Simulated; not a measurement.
# BrCl (bromine chloride), step by step

We compute a structure relaxation (singlet BrCl, rPW86-PBE/pcseg-1), then the harmonic vibrations (singlet BrCl, rPW86-PBE/pcseg-1), then a single-point energy (singlet BrCl, PBE0-D3(BJ)/def2-mTZVP), then the energy (doublet BrCl+, UPBE0-D3(BJ)/def2-mTZVP), then a structure relaxation (doublet BrCl+, U-rPW86-PBE/pcseg-1) of BrCl. 

The calculation is run with an electronic-structure code.

**What was measured.**

NIST CCCBDB quotes, for the gas: dipole moment 0.52 D.

The results are compared with them further down.

## Step 1: The system as given

BrCl: 2 atoms, total charge 0, spin state singlet. SMILES: `ClBr`. All atoms were displaced at random from a relaxed shape. The run starts from this shape.

Bond lengths: Cl1–Br2 2.175 Å.

## Step 2: A structure relaxation at rPW86-PBE/pcseg-1 (run 1)

The input, molecule.yaml:

```yaml
crystal:
  periodic: [false, false, false]
  atoms:
    - {symbol: Cl, position_ang: [-0.076350, 0.028516, -0.026765]}
    - {symbol: Br, position_ang: [-0.005820, -0.087004, 2.144223]}
basis:
  gaussian:
    orbitals: pcseg-1.json
hamiltonian:
  xc: {name: rPW86-PBE}
relax: {}
```

The basis set pcseg-1 is read from a file made from the Basis Set Exchange's data (not shown).

On the command line:

```
$ dft run molecule.yaml --threads 1 --pin off --max-ram 2610MiB --events-out events.jsonl --progress --plain --runs-dir runs
```

Output, cut to the lines that bear on the results:

```text
Warning: RAYON_NUM_THREADS=1 ignored (pool sized by the plan → 1); use --threads N
[...]
Functional definition: rPW86-PBE
  name "rPW86-PBE"
[...]
535 factors; their error is unknown
[...]
mean field -82593.01762681 eV, -3035.2374142273 hartree, gradient 2.9e-6 eV, S^2 0.000000; 0 other end points of the search recorded, 0 dependent functions left out
[...]
reference -82593.01769024 eV, -3035.2374165583 hartree; 26, 26 occupied and 19, 19 virtual orbitals, 535 factors
relax step   1: F+E_penalty+E_count = -82593.01762681 eV  Δ(F+E_penalty+E_count) = +0.000e0 eV  max|allowed force component| = 7.337e-1 eV/Å  Δτ_max = 0.0000 Å  (23 SCF iters, accepted)
[...]
relax step   2: F+E_penalty+E_count = -82593.03426922 eV  Δ(F+E_penalty+E_count) = -1.664e-2 eV  max|allowed force component| = 1.197e-1 eV/Å  Δτ_max = 0.0199 Å  (26 SCF iters, accepted)
[...]
relax step   3: F+E_penalty+E_count = -82593.03478397 eV  Δ(F+E_penalty+E_count) = -5.147e-4 eV  max|allowed force component| = 7.902e-3 eV/Å  Δτ_max = 0.0040 Å  (26 SCF iters, accepted)
535 factors; their error is unknown
[...]
mean field -82593.03478397 eV, -3035.2380447411 hartree, gradient 8.2e-6 eV, S^2 0.000000; 1 other end points of the search recorded, 0 dependent functions left out
[...]
reference -82593.03484768 eV, -3035.2380470826 hartree; 26, 26 occupied and 19, 19 virtual orbitals, 535 factors
Total energy: -82593.03484768 eV, -3035.2380470826 hartree
Atom 0 at    -0.077126     0.029788    -0.050664 Å, force    -0.000257     0.000420    -0.007902 eV/Å
Atom 1 at    -0.005044    -0.088276     2.168122 Å, force     0.000257    -0.000420     0.007902 eV/Å
Dipole moment:     0.004186    -0.006857     0.128860 e Å
```

Wall time 11 s (1 thread of Arm Neoverse N1, shared host); peak memory 0.11 GiB.

The path in brief:

```
step  energy from the first frame kept (eV)  largest force (eV/Å)
   1                                 0.0000                0.7351
   2                                -0.0166                0.1199
   3                                -0.0172                0.0079
```

After the run. Bond lengths: Cl1–Br2 2.223 Å.

## Step 3: Vibrational wavenumbers at rPW86-PBE/pcseg-1 (run 2)

The input, molecule.yaml:

```yaml
crystal:
  periodic: [false, false, false]
  atoms:
    - {symbol: Cl, position_ang: [-0.077126, 0.029788, -0.050664]}
    - {symbol: Br, position_ang: [-0.005044, -0.088276, 2.168122]}
basis:
  gaussian:
    orbitals: pcseg-1.json
total_charge: 0
hamiltonian:
  xc: {name: rPW86-PBE}
phonons: {}
```

The basis set pcseg-1 is read from a file made from the Basis Set Exchange's data (not shown).

On the command line:

```
$ dft run molecule.yaml --threads 1 --pin off --max-ram 2610MiB --events-out events.jsonl --progress --plain --runs-dir runs
```

Output, cut to the lines that bear on the results:

```text
Warning: RAYON_NUM_THREADS=1 ignored (pool sized by the plan → 1); use --threads N
Functional definition: rPW86-PBE
  name "rPW86-PBE"
[...]
535 factors; their error is unknown
[...]
mean field -82593.03478397 eV, -3035.2380447411 hartree, gradient 4.2e-6 eV, S^2 0.000000; 0 other end points of the search recorded, 0 dependent functions left out
[...]
reference -82593.03484768 eV, -3035.2380470827 hartree; 26, 26 occupied and 19, 19 virtual orbitals, 535 factors
[...]
535 factors; their error is unknown
[...]
mean field -82593.03478398 eV, -3035.2380447416 hartree, gradient 4.4e-7 eV, S^2 0.000000; 0 other end points of the search recorded, 0 dependent functions left out
[...]
reference -82593.03484770 eV, -3035.2380470831 hartree; 26, 26 occupied and 19, 19 virtual orbitals, 535 factors
[...]
535 factors; their error is unknown
[...]
535 factors; their error is unknown
mean field -82593.03476149 eV, -3035.2380439152 hartree, gradient 2.0e-6 eV, S^2 0.000000; 0 other end points of the search recorded, 0 dependent functions left out
[...]
reference -82593.03482523 eV, -3035.2380462573 hartree; 26, 26 occupied and 19, 19 virtual orbitals, 535 factors
[...]
535 factors; their error is unknown
[...]
mean field -82593.03472159 eV, -3035.2380424488 hartree, gradient 1.3e-6 eV, S^2 0.000000; 0 other end points of the search recorded, 0 dependent functions left out
[...]
reference -82593.03478529 eV, -3035.2380447897 hartree; 26, 26 occupied and 19, 19 virtual orbitals, 535 factors
Total energy: -82593.03484768 eV, -3035.2380470827 hartree
Atom 0 at    -0.077126     0.029788    -0.050664 Å, force    -0.000257     0.000420    -0.007900 eV/Å
Atom 1 at    -0.005044    -0.088276     2.168122 Å, force     0.000257    -0.000420     0.007900 eV/Å
Dipole moment:     0.004186    -0.006857     0.128860 e Å
Vibrations: 387.75 cm⁻¹, zero-point energy 0.024037 eV
```

It took 23 s on 1 thread of Arm Neoverse N1, shared host; peak memory 0.11 GiB.

## Step 4: The energy at PBE0-D3(BJ)/def2-mTZVP (run 3)

The input, run.yaml:

```yaml
crystal:
  periodic: [false, false, false]
  atoms:
    - {symbol: Cl, position_ang: [-0.077126, 0.029788, -0.050664]}
    - {symbol: Br, position_ang: [-0.005044, -0.088276, 2.168122]}
basis:
  gaussian: {orbitals: def2-mTZVP}
hamiltonian: {xc: {name: PBE0}, dispersion: d3bj}
output: {orbitals: {seedname: orbitals}}
```

On the command line:

```
$ dft run run.yaml --threads 1 --pin off --max-ram 2610MiB --events-out events.jsonl --progress --plain --runs-dir runs
```

Output:

```text
Warning: RAYON_NUM_THREADS=1 ignored (pool sized by the plan → 1); use --threads N
Functional definition: PBE0
  name "PBE0"
  parameter a = 0.25
  parameter kappa = 0.804
  parameter beta = 0.06672455060314922
  exchange = (1 - a)*pbe_x(kappa = kappa, mu = beta*pi^2/3) + a*exact_x
  correlation = pbe_c(beta = beta)
504 factors; integrals over basis functions are off by at most 1.1e-3 eV
mean field evaluation 1: about -82556.1044 eV, gradient 9.0e0 eV
mean field evaluation 2: about -82556.0648 eV, gradient 9.5e0 eV
mean field evaluation 4: about -82556.2455 eV, gradient 5.9e-1 eV
mean field evaluation 8: about -82556.2622 eV, gradient 2.2e-2 eV
mean field evaluation 16: about -82556.2622 eV, gradient 1.9e-5 eV
mean field -82556.26222567 eV, -3033.8866781488 hartree, gradient 1.9e-5 eV, S^2 0.000000; 0 other end points of the search recorded, 0 dependent functions left out
reference -82556.26224480 eV, -3033.8866788522 hartree; 26, 26 occupied and 32, 32 virtual orbitals, 504 factors
Total energy: -82556.29127430 eV, -3033.8877456666 hartree
```

Run time: 1.7 s. Hardware: 1 thread of Arm Neoverse N1, shared host; peak memory 0.097 GiB.

## Step 5: The doublet cation: the energy at UPBE0-D3(BJ)/def2-mTZVP (run 4)

The input, job.yaml:

```yaml
crystal:
  periodic: [false, false, false]
  atoms:
    - {symbol: Cl, position_ang: [-0.077126, 0.029788, -0.050664]}
    - {symbol: Br, position_ang: [-0.005044, -0.088276, 2.168122]}
basis:
  gaussian:
    orbitals: def2-mTZVP
total_charge: 1
magnetization:
  spin_polarized: true
  initial_magnetization: 1
hamiltonian:
  xc: pbe0
  dispersion: d3bj
```

On the command line:

```
$ dft run job.yaml --threads 1 --pin off --max-ram 2610MiB --events-out events.jsonl --progress --plain --runs-dir runs
```

Output:

```text
Warning: RAYON_NUM_THREADS=1 ignored (pool sized by the plan → 1); use --threads N
Functional definition: PBE0
  name "PBE0"
  parameter a = 0.25
  parameter kappa = 0.804
  parameter beta = 0.06672455060314922
  exchange = (1 - a)*pbe_x(kappa = kappa, mu = beta*pi^2/3) + a*exact_x
  correlation = pbe_c(beta = beta)
504 factors; integrals over basis functions are off by at most 1.1e-3 eV
mean field evaluation 1: about -82543.5040 eV, gradient 1.7e1 eV
mean field evaluation 2: about -82536.2988 eV, gradient 3.7e1 eV
mean field evaluation 4: about -82545.0798 eV, gradient 9.6e-1 eV
mean field evaluation 8: about -82545.1017 eV, gradient 5.0e-2 eV
mean field evaluation 16: about -82545.1018 eV, gradient 4.2e-5 eV
mean field -82545.10177427 eV, -3033.4765391248 hartree, gradient 4.3e-5 eV, S^2 0.752823; 1 other end points of the search recorded, 0 dependent functions left out
reference -82545.10179284 eV, -3033.4765398073 hartree; 26, 25 occupied and 32, 33 virtual orbitals, 504 factors
Total energy: -82545.13082234 eV, -3033.4776066217 hartree
```

Run time: 3.6 s. Hardware: 1 thread of Arm Neoverse N1, shared host; peak memory 0.12 GiB.

## Step 6: The doublet cation: a structure relaxation at U-rPW86-PBE/pcseg-1 (run 5)

The input, run.yaml:

```yaml
crystal:
  periodic: [false, false, false]
  atoms:
    - symbol: Cl
      position_ang: [-0.077126, 0.029788, -0.050664]
    - symbol: Br
      position_ang: [-0.005044, -0.088276, 2.168122]
basis:
  gaussian:
    orbitals: pcseg-1.json
hamiltonian:
  xc: {name: rPW86-PBE}
total_charge: 1
magnetization:
  spin_polarized: true
  initial_magnetization: 1
relax: {}
```

The basis set pcseg-1 is read from a file made from the Basis Set Exchange's data (not shown).

On the command line:

```
$ dft run run.yaml --threads 1 --pin off --max-ram 2610MiB --events-out events.jsonl --progress --plain --runs-dir runs
```

Output, cut to the lines that bear on the results:

```text
Warning: RAYON_NUM_THREADS=1 ignored (pool sized by the plan → 1); use --threads N
[...]
Functional definition: rPW86-PBE
  name "rPW86-PBE"
[...]
535 factors; their error is unknown
[...]
mean field -82582.02858648 eV, -3034.8335744439 hartree, gradient 2.1e-5 eV, S^2 0.750918; 3 other end points of the search recorded, 0 dependent functions left out
[...]
reference -82582.02865017 eV, -3034.8335767841 hartree; 26, 25 occupied and 19, 20 virtual orbitals, 535 factors
relax step   1: F+E_penalty+E_count = -82582.02858648 eV  Δ(F+E_penalty+E_count) = +0.000e0 eV  max|allowed force component| = 1.325e0 eV/Å  Δτ_max = 0.0000 Å  (97 SCF iters, accepted)
[...]
relax step   3: F+E_penalty+E_count = -82582.09636616 eV  Δ(F+E_penalty+E_count) = -1.841e-3 eV  max|allowed force component| = 4.712e-2 eV/Å  Δτ_max = 0.0087 Å  (28 SCF iters, accepted)
[...]
relax step   4: F+E_penalty+E_count = -82582.09642759 eV  Δ(F+E_penalty+E_count) = -6.143e-5 eV  max|allowed force component| = 6.099e-3 eV/Å  Δτ_max = 0.0015 Å  (21 SCF iters, accepted)
535 factors; their error is unknown
[...]
mean field -82582.09642759 eV, -3034.8360675586 hartree, gradient 4.2e-5 eV, S^2 0.750949; 3 other end points of the search recorded, 0 dependent functions left out
[...]
reference -82582.09649069 eV, -3034.8360698774 hartree; 26, 25 occupied and 19, 20 virtual orbitals, 535 factors
Total energy: -82582.09649069 eV, -3034.8360698774 hartree
Atom 0 at    -0.075599     0.027288    -0.003675 Å, force     0.000198    -0.000325     0.006099 eV/Å
Atom 1 at    -0.006571    -0.085776     2.121133 Å, force    -0.000198     0.000325    -0.006099 eV/Å
Dipole moment:    -0.003982     0.006523    -0.122581 e Å
```

Wall time 31 s (1 thread of Arm Neoverse N1, shared host); peak memory 0.14 GiB.

Steps, from the record of the run:

```
step  energy from the first frame kept (eV)  largest force (eV/Å)
   1                                 0.0000                1.3274
   2                                -0.0659                0.2535
   3                                -0.0678                0.0472
   4                                -0.0678                0.0061
```

After the run. Bond lengths: Cl1–Br2 2.129 Å.

## Step 7: Outcome

```
                                                                                  quantity           value
                                         run 1, rPW86-PBE/pcseg-1: total energy at the end  -3035.23805 Eh
                                                   run 1, rPW86-PBE/pcseg-1: dipole moment          0.62 D
                                                     run 1, rPW86-PBE/pcseg-1: bond length         2.223 Å
                                        run 2, rPW86-PBE/pcseg-1: largest force on an atom      0.008 eV/Å
                                             run 2, rPW86-PBE/pcseg-1: harmonic wavenumber        388 cm⁻¹
                                               run 2, rPW86-PBE/pcseg-1: zero-point energy      2.3 kJ/mol
                                               run 3, PBE0-D3(BJ)/def2-mTZVP: total energy  -3033.88775 Eh
                                                run 3, PBE0-D3(BJ)/def2-mTZVP: HOMO energy        -8.53 eV
                                                run 3, PBE0-D3(BJ)/def2-mTZVP: LUMO energy        -4.05 eV
                                              run 3, PBE0-D3(BJ)/def2-mTZVP: HOMO–LUMO gap         4.48 eV
                                          run 3, PBE0-D3(BJ)/def2-mTZVP: dispersion energy    -2.80 kJ/mol
                                                       doublet cation, run 4: total energy  -3033.47761 Eh
                                                  doublet cation, run 4: dispersion energy    -2.80 kJ/mol
                                                               doublet cation, run 4: ⟨S²⟩           0.753
                                            doublet cation, run 5: total energy at the end  -3034.83607 Eh
                                                        doublet cation, run 5: bond length         2.129 Å
                                                               doublet cation, run 5: ⟨S²⟩           0.751
                vertical ionisation energy (to the doublet cation), PBE0-D3(BJ)/def2-mTZVP       11.160 eV
adiabatic ionisation energy (to the doublet cation, no zero-point term), rPW86-PBE/pcseg-1       10.938 eV
```

**Reading.** At PBE0-D3(BJ)/def2-mTZVP: removing an electron at fixed nuclei costs 11.16 eV (1077 kJ/mol). −ε(HOMO) before ionisation, 8.53 eV, is 2.63 eV below this ionisation energy. At rPW86-PBE/pcseg-1: the adiabatic ionisation energy (to the doublet cation, no zero-point term) is 10.94 eV (1055 kJ/mol). The optimisation (run 1, rPW86-PBE/pcseg-1) took 2 steps and changed the energy by -0.017 eV. The one mode (run 2, rPW86-PBE/pcseg-1) is real, so the shape is a minimum at this level. At rPW86-PBE/pcseg-1: Experiment gives 0.52 D for the dipole moment (NIST CCCBDB), so the computed value is 0.10 D (19 %) too high.
